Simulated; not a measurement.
# Rn⁴⁺ in [Hg] 6p2: an all-electron calculation

Wanted: eigenvalues, radial structure and energy terms of the radon ion Rn4+.

Program: a radial shooting solver on a logarithmic mesh, Libxc functionals. Level of theory: scalar-relativistic Kohn-Sham, revPBE, spin-polarised, spherical densities, point nucleus; open shells are filled with parallel spins first. These are calculated values, not measurements, unless marked.

### 1 Starting point

```
element       : radon (Z = 86)
charge        : +4
electrons     : 82
configuration : [Hg] 6p2
```

The outer shells:

Rn⁴⁺
```
[Hg] core
6p [↑ ][↑ ][  ]
```

In the logs a row gives level, spin channel, occupation and eigenvalue; Etot, Ekin, Encl (electron-nucleus), Eh (Hartree) and Exc are energies, all in hartree; err is the last residual, it the number of iterations.

### 2 The run

Input:

```text
Z 86
configuration [Hg] 6p2
relativity scalar-relativistic
functional pbe_r,pbe
spin polarised
nucleus point
c 137.035999084
```

Standard output:

```text
1s      1   1.0000       -3627.13598238
2s      1   1.0000        -661.80470791
2p      1   3.0000        -561.13113928
3s      1   1.0000        -163.52755605
3p      1   3.0000        -135.07435438
3d      1   5.0000        -107.89358772
4s      1   1.0000         -40.21555180
4p      1   3.0000         -30.90389079
4d      1   5.0000         -20.69717761
4f      1   7.0000          -9.57314586
5s      1   1.0000          -9.01196722
5p      1   3.0000          -6.29452284
5d      1   5.0000          -3.28951479
6s      1   1.0000          -2.30162903
6p      1   2.0000          -1.67319722
1s      2   1.0000       -3627.13377667
2s      2   1.0000        -661.80383440
2p      2   3.0000        -561.12952600
3s      2   1.0000        -163.52624779
3p      2   3.0000        -135.07286429
3d      2   5.0000        -107.89221536
4s      2   1.0000         -40.21337111
4p      2   3.0000         -30.90156846
4d      2   5.0000         -20.69455609
4f      2   7.0000          -9.57023336
5s      2   1.0000          -9.00578271
5p      2   3.0000          -6.28840225
5d      2   5.0000          -3.27567628
6s      2   1.0000          -2.23394531
6p      2   0.0000          -1.59679075
Etot -23553.372123629957
Ekin 27033.92157298894
Encl -58986.51890617671
Eh 8817.88345570522
Exc -418.65824614740643
err 4.1870993055705866e-09
it 15
```

### 3 Orbitals and density

Sizes of the orbitals, from the radial functions (bohr):

```tsv
level	occupation	energy (eV)	<r>	outermost maximum (interpolated)	90 % within	nodes
1s up	1	-98699	0.01503	0.00911	0.0277	0
1s down	1	-98699	0.01503	0.00911	0.0277	0
2s up	1	-18008.6	0.06321	0.0534	0.0985	1
2s down	1	-18008.6	0.06321	0.0534	0.0985	1
2p up	3	-15269.2	0.05800	0.0449	0.0947	0
2p down	3	-15269.1	0.05800	0.0449	0.0947	0
3s up	1	-4449.8	0.1631	0.151	0.239	2
3s down	1	-4449.8	0.1631	0.151	0.239	2
3p up	3	-3675.6	0.1660	0.152	0.248	1
3p down	3	-3675.5	0.1660	0.152	0.248	1
3d up	5	-2935.9	0.1506	0.124	0.233	0
3d down	5	-2935.9	0.1506	0.124	0.233	0
4s up	1	-1094.3	0.3565	0.337	0.510	3
4s down	1	-1094.3	0.3565	0.337	0.510	3
4p up	3	-840.94	0.3816	0.358	0.552	2
4p down	3	-840.87	0.3816	0.358	0.552	2
4d up	5	-563.20	0.3987	0.362	0.592	1
4d down	5	-563.13	0.3987	0.362	0.591	1
4f up	7	-260.50	0.4070	0.321	0.639	0
4f down	7	-260.42	0.4070	0.321	0.638	0
5s up	1	-245.23	0.7683	0.719	1.09	4
5s down	1	-245.06	0.7683	0.719	1.09	4
5p up	3	-171.28	0.8697	0.800	1.24	3
5p down	3	-171.12	0.8691	0.801	1.24	3
5d up	5	-89.512	1.068	0.933	1.57	2
5d down	5	-89.136	1.062	0.933	1.56	2
6s up	1	-62.631	1.747	1.61	2.47	5
6s down	1	-60.789	1.736	1.59	2.46	5
6p up	2	-45.530	2.083	1.91	2.96	4
6p down	0	-43.451	2.093	1.90	2.99	4
```

Radial density 4πr²ρ:

```tsv
r (bohr)	4πr²ρ (e/bohr)
0.000681	9.162
0.00106	17.00
0.00165	30.74
0.00257	51.92
0.00402	80.85
0.00624	109.1
0.00977	121.8
0.0152	111.9
0.0237	113.1
0.0369	153.8
0.0577	155.2
0.0896	132.0
0.140	154.2
0.218	93.19
0.341	107.9
0.529	48.53
0.828	28.84
1.29	11.91
2.01	3.360
3.12	0.4075
```

Slater integrals of the outer shells (eV):

```tsv
integral	shells	value
F0	6p, 6p	11.747
F2	6p, 6p	6.510
F0	6p, 6s	12.672
G1	6p, 6s	8.090
F0	6p, 5d	14.180
F2	6p, 5d	4.889
G1	6p, 5d	1.684
G3	6p, 5d	1.543
F0	6p, 5p	14.571
F2	6p, 5p	4.032
```

X-ray form factor f at sin θ/λ (1/Å): 0.05: 81.24, 0.15: 75.96, 0.25: 68.42, 0.4: 57.68, 0.6: 46.56, 1: 32.35, 1.5: 21.62.

### 4 What came out

| quantity | value |
| --- | --- |
| total energy | -23553.3721 hartree |
| exchange-correlation share of it | 1.78 % |
| −T/E | 1.1478 |
| highest occupied level | 6p up, -45.530 eV |
| most extended occupied level | 6p up, <r> = 2.08 bohr |
| radius at density 0.001 e/bohr³ | 3.54 bohr |
| maxima of the radial density | 4 |
| ionisation energy, NIST | 53 (theory) eV |

The radial density shows 4 maxima for 6 occupied principal shells; where shells overlap, one shows as a shoulder or not at all. Relativity lifts −T/E to 1.148. The top level binds by 45.530 eV, 86 % of the NIST ionisation energy of 53 eV; the potential of a semilocal functional falls off too fast, so its top eigenvalue is too shallow. Open shells are spherical and high-spin; term and fine-structure splittings are not resolved. Spin-orbit splitting is averaged out at the scalar-relativistic level.

The run behind this took 0.33 s on one thread (processor not recorded).
